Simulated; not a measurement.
# ScIr3: a relaxation

Aim: relax the cell and atoms of ScIr3.

Computed with an electronic-structure code (DFT PBEsol, scalar-relativistic, plane waves, PAW, unless a step's input says otherwise).

1 further run of the same task is left out (set aside as unsound or not needed).

### 1 The structure to begin with

Symmetry: Pm-3m, No. 221, cubic system. Conventional cell: a = 3.928 Å, b = 3.928 Å, c = 3.928 Å, α = 90.00°, β = 90.00°, γ = 90.00°. Around Sc (site symmetry m-3m) lie 12 Ir at 2.78 Å. Around Ir (site symmetry 4/mmm) lie 4 Sc at 2.78 Å and 8 Ir at 2.78 Å.

Coordinates:

```cif
data_structure
_symmetry_space_group_name_H-M 'Pm-3m'
_symmetry_Int_Tables_number 221
_cell_length_a 3.9277
_cell_length_b 3.9277
_cell_length_c 3.9277
_cell_angle_alpha 90.000
_cell_angle_beta 90.000
_cell_angle_gamma 90.000
_cell_volume 60.59
loop_
_atom_site_label
_atom_site_type_symbol
_atom_site_symmetry_multiplicity
_atom_site_Wyckoff_symbol
_atom_site_fract_x
_atom_site_fract_y
_atom_site_fract_z
_atom_site_occupancy
Sc1 Sc 1 a 0.00000 0.00000 0.00000 1
Ir1 Ir 3 c 0.00000 0.50000 0.50000 1
```

Source of the structure: the Materials Project (structure only).

### 2 Quick check of gap, pressure and forces

input.yaml

```yaml
crystal:
  lattice:
    - [3.9276704, 0.0, 0.0]
    - [0.0, 3.9276704, 0.0]
    - [0.0, 0.0, 3.9276704]
  atoms:
    - { symbol: Sc, position: [0.0, 0.0, 0.0] }
    - { symbol: Ir, position: [0.0, 0.5, 0.5] }
    - { symbol: Ir, position: [0.5, 0.5, 0.0] }
    - { symbol: Ir, position: [0.5, 0.0, 0.5] }
basis:
  ecutwfc: 420
kpoints:
  mp_grid: { grid: [4, 4, 4] }
hamiltonian:
  xc: pbesol
scf:
  occupations: { method: gaussian, width: 0.1 }
output:
  forces: true
  stress: true
  eigenvalues: true
```

The run is started by

```bash
> dft run input.yaml --threads 2 --pin off --max-ram 5120MiB --backend cpu --events-out ev --progress --plain --runs-dir out
```

Output (excerpt; [...] marks lines left out):

```text
[...]
SCF converged after 6 iterations
Free energy (F): -37510.848598 eV
[...]
E sigma→0 (E₀):  -37510.838766 eV
Entropy (-TS):   -0.019664 eV (-4.916 meV/atom)
Fermi energy:    21.038527 eV
[...]
--- Forces (eV/Å), atoms counted from 1 ---
  atom   1  Sc     0.00000000     0.00000000     0.00000000
  atom   2  Ir     0.00000000    -0.00000000    -0.00000000
  atom   3  Ir     0.00000000     0.00000000     0.00000000
  atom   4  Ir     0.00000000    -0.00000000    -0.00000000
[...]
--- Stress (GPa, compression-positive) ---
       -6.710113      -0.000000       0.000000
        0.000000      -6.710113       0.000000
        0.000000       0.000000      -6.710113
  P = ⅓ Tr σ = -6.7101 GPa (-67.101 kbar)
--- Band table (eV; the first three rows and the last of 10) ---
[...]
```

Run time: 1.4 s. Hardware: 2 threads of Arm Neoverse V1, shared host; peak memory 0.32 GiB.

The probe gives pressure -6.7 GPa, largest force 0.00 eV/Å, gap on this mesh none (metal). By this gap the next run takes a mesh of 10×10×10.

(Part 1 of 2 ends here.)
